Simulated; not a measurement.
# GaAs: a frozen normal mode

The task, for GaAs: freeze in mode 8 at growing amplitude.

Computed with an electronic-structure code (DFT PBEsol, scalar-relativistic, plane waves, PAW, unless a step's input says otherwise).

1 further run of the same task is left out (set aside as unsound or not needed).

### 1 The starting structure

Symmetry: P6_3mc, No. 186, hexagonal system. The conventional cell has a = 3.989 Å, b = 3.989 Å, c = 6.576 Å, α = 90.00°, β = 90.00°, γ = 120.00°. Ga (site symmetry 3m) is surrounded by 4 As at 2.45 to 2.46 Å. As (site symmetry 3m) has 4 Ga at 2.45 to 2.46 Å as nearest neighbours.

Structure file:

```cif
data_structure
_symmetry_space_group_name_H-M 'P 1'
_symmetry_Int_Tables_number 1
_cell_length_a 3.9891
_cell_length_b 3.9891
_cell_length_c 13.1527
_cell_angle_alpha 90.000
_cell_angle_beta 90.000
_cell_angle_gamma 120.000
_cell_volume 181.25
loop_
_atom_site_label
_atom_site_type_symbol
_atom_site_fract_x
_atom_site_fract_y
_atom_site_fract_z
_atom_site_occupancy
Ga1 Ga 0.33333 0.66667 0.50000 1
Ga2 Ga 0.33333 0.66667 0.00000 1
Ga3 Ga 0.66667 0.33333 0.25000 1
Ga4 Ga 0.66667 0.33333 0.75000 1
As1 As 0.33333 0.66667 0.18700 1
As2 As 0.33333 0.66667 0.68700 1
As3 As 0.66667 0.33333 0.43700 1
As4 As 0.66667 0.33333 0.93700 1
```

It goes back to an entry of the Materials Project, which need not be the stable form.

It is built from the cell relaxed beforehand with the same method (22.66 Å³/atom).

### 2 Zero of energy

The cell is repeated 2 times, 8 atoms in all. The reference gives a free energy of -34227.3530 eV, pressure -0.04 GPa, largest force 0.002 eV/Å and gap on the mesh 0.43 eV. It was computed beforehand with the settings of the runs below.

### 3 The scan: a frozen normal mode

Mode 8 of the phonon run on this cell, counted from the lowest, is frozen in: each atom moves by x times its row below, so x is the largest displacement.

```
atom      ux     uy     uz
 Ga1   1.000  0.000  0.000
 Ga2   1.000  0.000  0.000
 Ga3  -1.000  0.000  0.000
 Ga4  -1.000  0.000  0.000
 As5  -0.956  0.000  0.000
 As6  -0.956  0.000  0.000
 As7   0.956  0.000  0.000
 As8   0.956  0.000  0.000
```

### 4 x = -0.120 Å

Contents of input.yaml:

```yaml
crystal:
  lattice:
    - [3.9890780701, 0.0, 0.0]
    - [-1.994539035, 3.4546429464, 0.0]
    - [0.0, 0.0, 13.1526720342]
  atoms:
    - { symbol: Ga, position: [0.3032511946, 0.6666666667, 0.4999965873] }
    - { symbol: Ga, position: [0.3032511946, 0.6666666667, 0.9999965873] }
    - { symbol: Ga, position: [0.6967488054, 0.3333333333, 0.2499965873] }
    - { symbol: Ga, position: [0.6967488054, 0.3333333333, 0.7499965873] }
    - { symbol: As, position: [0.3620974509, 0.6666666667, 0.1870034127] }
    - { symbol: As, position: [0.3620974509, 0.6666666667, 0.6870034127] }
    - { symbol: As, position: [0.6379025491, 0.3333333333, 0.4370034127] }
    - { symbol: As, position: [0.6379025491, 0.3333333333, 0.9370034127] }
basis:
  ecutwfc: 420
kpoints:
  mp_grid: { grid: [12, 12, 4] }
hamiltonian:
  xc: pbesol
scf:
  occupations: { method: gaussian, width: 0.05 }
output:
  forces: true
  stress: true
  eigenvalues: true
```

Launch:

```bash
$ dft run input.yaml --threads 2 --pin off --max-ram 5120MiB --backend cpu --events-out ev --progress --plain --runs-dir out
```

Log:

```text
Warning: RAYON_NUM_THREADS=2 ignored (pool sized by the plan → 2); use --threads N
Engine: dft, x86_64-unknown-linux-gnu
Pseudopotentials: kind: paw
Pseudopotential: Ga, paw, valence charge 13, recommended cutoff 420 eV (normal), Ga.paw
Pseudopotential: As, paw, valence charge 15, recommended cutoff 420 eV (normal), As.paw
Functional definition: PBEsol
  exchange = pbesol_x
  correlation = pbesol_c
Crystal: 8 atoms, lattice volume = 181.255 Å³
Basis set: ecut = 420 eV, 3547 PW (Γ), exchange–correlation on 54×54×180 points (8 copies of the dense FFT grid, shifted against one another)
Bands: 68, of which v1, the nominal top of the filled ones, is band 56 counted from 1 (55 counted from 0)
Symmetry: 4 space group operations
Space group: P21 (ITA 4), of the structure as read, at distance tolerance 5.7e-5 Å
k-points: 222 of 576 (time reversal used)
Non-local potential: Ga, projectors of the file, l = 0: 2, l = 1: 2, l = 2: 3, l = 3: 1
Non-local potential: As, projectors of the file, l = 0: 2, l = 1: 2, l = 2: 3, l = 3: 1
PAW form: soft (Blöchl's): semilocal exchange-correlation on the pseudo side does not see the compensation charge
PAW frozen core: Ga, regenerated for the run's functional, and the local potential with it (the file was generated under x = pbe(κ = 0.804, μ = 0.2195149727645171), c = pbe(β = 0.06672455060314922))
PAW frozen core: As, regenerated for the run's functional, and the local potential with it (the file was generated under x = pbe(κ = 0.804, μ = 0.2195149727645171), c = pbe(β = 0.06672455060314922))
PAW one-centre angular grid: Ga, 590 points (default); XC on 64 Gauss nodes
PAW one-centre angular grid: As, 590 points (default); XC on 64 Gauss nodes
Initial density: superposition of atomic densities (neutral atoms: chi_scale 0, normalization atom), corrected by the library's trained network
Initial wavefunctions: pseudopotential atomic-orbital guess
Functional: x = pbesol(κ = 0.804, μ = 0.12345679012345678), c = pbesol(β = 0.046)
SCF iter   1: F=—  HF=-34227.321600 eV  |F-HF|=—  |Δ(HF+E_count)|=         —  Δρ=3.01e-3  dr2=2.63e-2  ethr=1.77e-3  ⟨swp⟩=6.0  Hψ=52024  notcnv=0  defer=60
preconditioner: auto → Resta (q_TF=auto, 2.518 Å⁻¹)  ε∞=3.6  [insulator: Δε(μ)=0.368 eV  Ē_g=14.543 eV  σ=0.050 eV  W_gap=1.00  n_scr=52 (ndim 8)  ℏωp=23.4 eV  f_vac=0.080  D(μ)=0.00/eV (n_scr^D=0)  ε∞_Penn≈3.6]
SCF iter   2: F=—  HF=-34227.309252 eV  |F-HF|=—  |Δ(HF+E_count)|=   1.23e-2  Δρ=1.57e-3  dr2=6.23e-3  ethr=2.35e-5  ⟨swp⟩=2.7  Hψ=27673  notcnv=0  defer=555
SCF iter   3: F=—  HF=-34227.308408 eV  |F-HF|=—  |Δ(HF+E_count)|=   8.44e-4  Δρ=5.39e-4  dr2=7.17e-4  ethr=5.56e-6  ⟨swp⟩=2.0  Hψ=21665  notcnv=0  defer=149
automatic band count: iteration 3 solves 65 bands in place of 68: the levels show a gap, and the empty bands left out lie too high to hold charge; the band table lists the bands solved (type scf.n_extra_bands for more)
SCF iter   4: F=—  HF=-34227.308350 eV  |F-HF|=—  |Δ(HF+E_count)|=   5.71e-5  Δρ=2.41e-4  dr2=1.68e-4  ethr=6.40e-7  ⟨swp⟩=2.0  Hψ=21665  notcnv=0  defer=149
SCF iter   5: F=—  HF=-34227.308341 eV  |F-HF|=—  |Δ(HF+E_count)|=   9.87e-6  Δρ=1.12e-4  dr2=2.47e-5  ethr=1.50e-7  ⟨swp⟩=2.0  Hψ=21665  notcnv=0  defer=149
SCF iter   6: F=—  HF=-34227.308371 eV  |F-HF|=—  |Δ(HF+E_count)|=   3.03e-5  Δρ=1.82e-5  dr2=6.05e-7  ethr=2.20e-8  ⟨swp⟩=2.9  Hψ=21065  notcnv=0  defer=149
SCF iter   7: F=-34227.308372 eV  HF=-34227.308372 eV  |F-HF|=2.70e-8  |Δ(HF+E_count)|=   1.30e-6  Δρ=5.00e-6  dr2=5.21e-8  ethr=8.93e-11  ⟨swp⟩=8.0  Hψ=61831  notcnv=0
SCF 1 converged in 7 iterations: F = -34227.308372 eV  dr2 = 5.21e-8
SCF converged after 7 iterations
Free energy (F): -34227.308372 eV
Harris-Foulkes:  -34227.308372 eV  (|F-HF|=2.70e-8)
Internal energy: -34227.308372 eV  (E = F + TS)
E sigma→0 (E₀):  -34227.308372 eV
Fermi energy:    8.336033 eV
--- Per-component energies (eV) ---
  E_band       = -1268.713930
  E_kinetic    = 877.155660
  E_local      = -15705.585124  (includes V_loc(G=0)·N_el)
  E_nonlocal   = -969.014661
  E_hartree    = 7900.446426
  E_xc         = -588.683605
  E_vxc        = -549.359354  (∫ρ·V_xc dr)
  E_paw        = -14971.220619  (= ΣΔE_a)
  E_vpaw       = -722.788822  (= ΣTr[D̂ρ^β])
  E_aug_tail   = -0.000474  (compensation charges beyond the density's cutoff)
  E_ewald      = -10777.723602
  E_core_change = 7.317626  (= ΣΔE_core)
  E_smearing   = -0.000000  (= −TS)
  E_closure    = 0.000000  (closes the sum)
  Σ components = -34227.308372   (vs F -34227.308372, Δ=0.00e0)
--- Forces (eV/Å), atoms counted from 1 ---
  atom   1  Ga     0.09481483     0.00977930     0.05473476
  atom   2  Ga     0.09481483     0.00977930     0.05473476
  atom   3  Ga    -0.09481483    -0.00977930     0.05473476
  atom   4  Ga    -0.09481483    -0.00977930     0.05473476
  atom   5  As    -0.10023838     0.00175113    -0.05473210
  atom   6  As    -0.10023838     0.00175113    -0.05473210
  atom   7  As     0.10023838    -0.00175113    -0.05473210
  atom   8  As     0.10023838    -0.00175113    -0.05473210
  max |Σ_I F_I| component: 1.06e-5 eV/Å
--- Stress (GPa, compression-positive) ---
       -0.136891      -0.362229      -0.000000
       -0.362229       0.030341      -0.000000
       -0.000000      -0.000000      -0.434332
  P = ⅓ Tr σ = -0.1803 GPa (-1.803 kbar)
--- Band table (eV; the first three rows and the last of 222) ---
  k-point 0: bands = ["-27.1585", "-27.1584", "-27.1584", "-27.1582", "-27.1540", "-27.1538", "-27.1538", "-27.1536", "-27.1519", "-27.1517", "-27.1517", "-27.1515", "-27.1462", "-27.1460", "-27.1460", "-27.1459", "-27.1429", "-27.1424", "-27.1424", "-27.1419", "-6.8503", "-6.8151", "-6.8151", "-6.7777", "-6.7714", "-6.7709", "-6.7673", "-6.7673", "-6.7629", "-6.7629", "-6.7602", "-6.7531", "-6.7051", "-6.7002", "-6.6965", "-6.6965", "-6.6958", "-6.6958", "-6.6947", "-6.6874", "-4.7218", "-4.0402", "-4.0402", "-2.9853", "1.3718", "3.8255", "3.8255", "6.8427", "6.8707", "7.3746", "7.3746", "7.4032", "7.4032", "7.9524", "7.9852", "8.1473", "8.5248", "8.7976", "9.4750", "9.4750", "11.4283", "11.7211", "11.9090", "12.3462", "12.3462"]
  k-point 1: bands = ["-27.1585", "-27.1584", "-27.1583", "-27.1582", "-27.1539", "-27.1539", "-27.1537", "-27.1536", "-27.1519", "-27.1518", "-27.1516", "-27.1515", "-27.1462", "-27.1461", "-27.1460", "-27.1459", "-27.1429", "-27.1426", "-27.1422", "-27.1419", "-6.8477", "-6.8289", "-6.8009", "-6.7805", "-6.7711", "-6.7703", "-6.7692", "-6.7661", "-6.7651", "-6.7610", "-6.7596", "-6.7540", "-6.7044", "-6.6999", "-6.6994", "-6.6976", "-6.6955", "-6.6947", "-6.6925", "-6.6880", "-4.6764", "-4.3262", "-3.7069", "-3.0942", "1.5703", "2.8892", "4.8645", "6.8643", "6.9025", "7.1096", "7.1699", "7.1775", "7.5941", "7.6576", "7.9351", "8.0808", "8.8359", "9.1831", "9.2586", "9.7625", "11.5028", "11.7635", "11.8635", "12.0019", "12.0907"]
  k-point 2: bands = ["-27.1585", "-27.1585", "-27.1583", "-27.1583", "-27.1539", "-27.1539", "-27.1537", "-27.1537", "-27.1519", "-27.1519", "-27.1515", "-27.1515", "-27.1461", "-27.1461", "-27.1459", "-27.1459", "-27.1428", "-27.1428", "-27.1421", "-27.1421", "-6.8403", "-6.8403", "-6.7886", "-6.7886", "-6.7704", "-6.7704", "-6.7687", "-6.7687", "-6.7628", "-6.7628", "-6.7564", "-6.7564", "-6.7023", "-6.7023", "-6.6989", "-6.6989", "-6.6949", "-6.6949", "-6.6898", "-6.6898", "-4.5424", "-4.5424", "-3.3673", "-3.3673", "2.1104", "2.1104", "5.9626", "5.9626", "6.9988", "6.9988", "7.0134", "7.0134", "7.7945", "7.7945", "7.9010", "7.9010", "8.9626", "8.9626", "9.8055", "9.8055", "11.7068", "11.7068", "11.8889", "11.8889", "12.0382"]
  k-point 221: bands = ["-27.1586", "-27.1586", "-27.1581", "-27.1581", "-27.1537", "-27.1537", "-27.1532", "-27.1532", "-27.1514", "-27.1514", "-27.1510", "-27.1510", "-27.1451", "-27.1451", "-27.1450", "-27.1450", "-27.1427", "-27.1427", "-27.1424", "-27.1424", "-6.8734", "-6.8734", "-6.8677", "-6.8677", "-6.7514", "-6.7514", "-6.7480", "-6.7480", "-6.7367", "-6.7367", "-6.7295", "-6.7295", "-6.7120", "-6.7120", "-6.7013", "-6.7013", "-6.6937", "-6.6937", "-6.6854", "-6.6854", "-2.8433", "-2.8433", "-2.4017", "-2.4017", "1.2456", "1.2456", "1.7681", "1.7681", "4.6855", "4.6855", "5.5266", "5.5266", "6.0779", "6.0779", "6.5573", "6.5573", "9.4234", "9.4234", "9.4325", "9.4325", "11.7664", "11.7664", "12.0150", "12.0150", "13.3032"]
```

Wall time 1.9 min (2 threads of Intel Xeon at 2.70GHz, shared host); peak memory 1.8 GiB.

### 5 x = 0.090 Å

Contents of input.yaml:

```yaml
crystal:
  lattice:
    - [3.9890780701, 0.0, 0.0]
    - [-1.994539035, 3.4546429464, 0.0]
    - [0.0, 0.0, 13.1526720342]
  atoms:
    - { symbol: Ga, position: [0.3558949374, 0.6666666667, 0.4999965873] }
    - { symbol: Ga, position: [0.3558949374, 0.6666666667, 0.9999965873] }
    - { symbol: Ga, position: [0.6441050626, 0.3333333333, 0.2499965873] }
    - { symbol: Ga, position: [0.6441050626, 0.3333333333, 0.7499965873] }
    - { symbol: As, position: [0.3117602451, 0.6666666667, 0.1870034127] }
    - { symbol: As, position: [0.3117602451, 0.6666666667, 0.6870034127] }
    - { symbol: As, position: [0.6882397549, 0.3333333333, 0.4370034127] }
    - { symbol: As, position: [0.6882397549, 0.3333333333, 0.9370034127] }
basis:
  ecutwfc: 420
kpoints:
  mp_grid: { grid: [12, 12, 4] }
hamiltonian:
  xc: pbesol
scf:
  occupations: { method: gaussian, width: 0.05 }
output:
  forces: true
  stress: true
  eigenvalues: true
```

Launch:

```bash
$ dft run input.yaml --threads 2 --pin off --max-ram 5120MiB --backend cpu --events-out ev --progress --plain --runs-dir out
```

Log:

```text
Warning: RAYON_NUM_THREADS=2 ignored (pool sized by the plan → 2); use --threads N
[... 7 set-up lines as earlier in the session ...]
Crystal: 8 atoms, lattice volume = 181.255 Å³
Basis set: ecut = 420 eV, 3547 PW (Γ), exchange–correlation on 54×54×180 points (8 copies of the dense FFT grid, shifted against one another)
Bands: 68, of which v1, the nominal top of the filled ones, is band 56 counted from 1 (55 counted from 0)
[... 2 set-up lines as earlier in the session ...]
k-points: 222 of 576 (time reversal used)
[... 10 set-up lines as earlier in the session ...]
SCF iter   1: F=—  HF=-34227.341496 eV  |F-HF|=—  |Δ(HF+E_count)|=         —  Δρ=3.02e-3  dr2=2.66e-2  ethr=1.77e-3  ⟨swp⟩=6.0  Hψ=52039  notcnv=0  defer=63
preconditioner: auto → Resta (q_TF=auto, 2.518 Å⁻¹)  ε∞=3.6  [insulator: Δε(μ)=0.373 eV  Ē_g=14.548 eV  σ=0.050 eV  W_gap=1.00  n_scr=52 (ndim 8)  ℏωp=23.4 eV  f_vac=0.081  D(μ)=0.00/eV (n_scr^D=0)  ε∞_Penn≈3.6]
SCF iter   2: F=—  HF=-34227.329059 eV  |F-HF|=—  |Δ(HF+E_count)|=   1.24e-2  Δρ=1.57e-3  dr2=6.32e-3  ethr=2.38e-5  ⟨swp⟩=2.7  Hψ=27767  notcnv=0  defer=591
SCF iter   3: F=—  HF=-34227.328211 eV  |F-HF|=—  |Δ(HF+E_count)|=   8.47e-4  Δρ=5.43e-4  dr2=7.30e-4  ethr=5.64e-6  ⟨swp⟩=2.0  Hψ=21654  notcnv=0  defer=165
automatic band count: iteration 3 solves 65 bands in place of 68: the levels show a gap, and the empty bands left out lie too high to hold charge; the band table lists the bands solved (type scf.n_extra_bands for more)
SCF iter   4: F=—  HF=-34227.328155 eV  |F-HF|=—  |Δ(HF+E_count)|=   5.64e-5  Δρ=2.43e-4  dr2=1.71e-4  ethr=6.52e-7  ⟨swp⟩=2.0  Hψ=21654  notcnv=0  defer=165
SCF iter   5: F=—  HF=-34227.328146 eV  |F-HF|=—  |Δ(HF+E_count)|=   8.62e-6  Δρ=1.12e-4  dr2=2.50e-5  ethr=1.53e-7  ⟨swp⟩=2.0  Hψ=21654  notcnv=0  defer=165
SCF iter   6: F=—  HF=-34227.328182 eV  |F-HF|=—  |Δ(HF+E_count)|=   3.53e-5  Δρ=1.83e-5  dr2=6.11e-7  ethr=2.23e-8  ⟨swp⟩=2.9  Hψ=21194  notcnv=0  defer=165
SCF iter   7: F=-34227.328183 eV  HF=-34227.328183 eV  |F-HF|=2.91e-8  |Δ(HF+E_count)|=   1.34e-6  Δρ=5.07e-6  dr2=5.33e-8  ethr=8.93e-11  ⟨swp⟩=8.0  Hψ=61937  notcnv=0
SCF 1 converged in 7 iterations: F = -34227.328183 eV  dr2 = 5.33e-8
SCF converged after 7 iterations
Free energy (F): -34227.328183 eV
Harris-Foulkes:  -34227.328183 eV  (|F-HF|=2.91e-8)
Internal energy: -34227.328183 eV  (E = F + TS)
E sigma→0 (E₀):  -34227.328183 eV
Fermi energy:    8.336326 eV
--- Per-component energies (eV) ---
  E_band       = -1268.797631
  E_kinetic    = 877.277336
  E_local      = -15712.597889  (includes V_loc(G=0)·N_el)
  E_nonlocal   = -968.985913
  E_hartree    = 7903.897742
  E_xc         = -588.733794
  E_vxc        = -549.429215  (∫ρ·V_xc dr)
  E_paw        = -14971.255839  (= ΣΔE_a)
  E_vpaw       = -722.842645  (= ΣTr[D̂ρ^β])
  E_aug_tail   = -0.000478  (compensation charges beyond the density's cutoff)
  E_ewald      = -10774.246975
  E_core_change = 7.317626  (= ΣΔE_core)
  E_smearing   = -0.000000  (= −TS)
  E_closure    = -0.000000  (closes the sum)
  Σ components = -34227.328183   (vs F -34227.328183, Δ=0.00e0)
--- Forces (eV/Å), atoms counted from 1 ---
  atom   1  Ga    -0.07001761     0.00554554     0.03199296
  atom   2  Ga    -0.07001761     0.00554554     0.03199296
  atom   3  Ga     0.07001761    -0.00554554     0.03199296
  atom   4  Ga     0.07001761    -0.00554554     0.03199296
  atom   5  As     0.07318436     0.00092499    -0.03199032
  atom   6  As     0.07318436     0.00092499    -0.03199032
  atom   7  As    -0.07318436    -0.00092499    -0.03199032
  atom   8  As    -0.07318436    -0.00092499    -0.03199032
  max |Σ_I F_I| component: 1.06e-5 eV/Å
--- Stress (GPa, compression-positive) ---
       -0.094909       0.270189       0.000000
        0.270189      -0.000831      -0.000000
        0.000000      -0.000000      -0.267826
  P = ⅓ Tr σ = -0.1212 GPa (-1.212 kbar)
--- Band table (eV; the first three rows and the last of 222) ---
  k-point 0: bands = ["-27.1572", "-27.1571", "-27.1571", "-27.1569", "-27.1533", "-27.1531", "-27.1531", "-27.1529", "-27.1518", "-27.1516", "-27.1516", "-27.1513", "-27.1452", "-27.1451", "-27.1451", "-27.1449", "-27.1427", "-27.1422", "-27.1422", "-27.1418", "-6.8525", "-6.8161", "-6.8161", "-6.7768", "-6.7717", "-6.7714", "-6.7673", "-6.7673", "-6.7641", "-6.7641", "-6.7603", "-6.7551", "-6.7047", "-6.7010", "-6.6964", "-6.6964", "-6.6959", "-6.6959", "-6.6936", "-6.6881", "-4.7257", "-4.0425", "-4.0425", "-2.9838", "1.3598", "3.8173", "3.8173", "6.8425", "6.8626", "7.3785", "7.3785", "7.3991", "7.3991", "7.9386", "8.0226", "8.1445", "8.5282", "8.7763", "9.4791", "9.4791", "11.4546", "11.6758", "11.9163", "12.3561", "12.3561"]
  k-point 1: bands = ["-27.1572", "-27.1571", "-27.1570", "-27.1570", "-27.1533", "-27.1532", "-27.1530", "-27.1529", "-27.1518", "-27.1517", "-27.1515", "-27.1514", "-27.1452", "-27.1451", "-27.1450", "-27.1449", "-27.1427", "-27.1424", "-27.1421", "-27.1418", "-6.8499", "-6.8304", "-6.8013", "-6.7798", "-6.7714", "-6.7709", "-6.7692", "-6.7670", "-6.7650", "-6.7610", "-6.7610", "-6.7559", "-6.7040", "-6.7006", "-6.6992", "-6.6979", "-6.6951", "-6.6938", "-6.6928", "-6.6887", "-4.6803", "-4.3292", "-3.7082", "-3.0933", "1.5588", "2.8800", "4.8572", "6.8711", "6.8959", "7.0915", "7.1686", "7.1729", "7.6063", "7.6532", "7.9679", "8.0772", "8.8191", "9.1819", "9.2612", "9.7706", "11.5264", "11.7235", "11.8672", "12.0128", "12.0804"]
  k-point 2: bands = ["-27.1572", "-27.1572", "-27.1570", "-27.1570", "-27.1532", "-27.1532", "-27.1530", "-27.1530", "-27.1517", "-27.1517", "-27.1514", "-27.1514", "-27.1452", "-27.1452", "-27.1449", "-27.1449", "-27.1426", "-27.1426", "-27.1419", "-27.1419", "-6.8422", "-6.8422", "-6.7884", "-6.7884", "-6.7706", "-6.7706", "-6.7694", "-6.7694", "-6.7628", "-6.7628", "-6.7581", "-6.7581", "-6.7020", "-6.7020", "-6.6994", "-6.6994", "-6.6942", "-6.6942", "-6.6903", "-6.6903", "-4.5459", "-4.5459", "-3.3676", "-3.3676", "2.1000", "2.1000", "5.9571", "5.9571", "6.9953", "6.9953", "7.0061", "7.0061", "7.8171", "7.8171", "7.8964", "7.8964", "8.9543", "8.9543", "9.8140", "9.8140", "11.7243", "11.7243", "11.8621", "11.8621", "12.0380"]
  k-point 221: bands = ["-27.1565", "-27.1565", "-27.1559", "-27.1559", "-27.1532", "-27.1532", "-27.1531", "-27.1531", "-27.1513", "-27.1513", "-27.1509", "-27.1509", "-27.1453", "-27.1453", "-27.1452", "-27.1452", "-27.1419", "-27.1419", "-27.1414", "-27.1414", "-6.8838", "-6.8838", "-6.8556", "-6.8556", "-6.7527", "-6.7527", "-6.7513", "-6.7513", "-6.7358", "-6.7358", "-6.7328", "-6.7328", "-6.7104", "-6.7104", "-6.7032", "-6.7032", "-6.6913", "-6.6913", "-6.6858", "-6.6858", "-2.9294", "-2.9294", "-2.2852", "-2.2852", "1.0732", "1.0732", "1.9180", "1.9180", "4.5535", "4.5535", "5.5334", "5.5334", "6.1795", "6.1795", "6.5758", "6.5758", "9.2905", "9.2905", "9.5309", "9.5309", "11.6051", "11.6051", "12.2639", "12.2639", "13.2840"]
```

Wall time 2.1 min (2 threads of Intel Xeon at 2.70GHz, shared host); peak memory 1.9 GiB.

(Continued in part 2 of 2.)
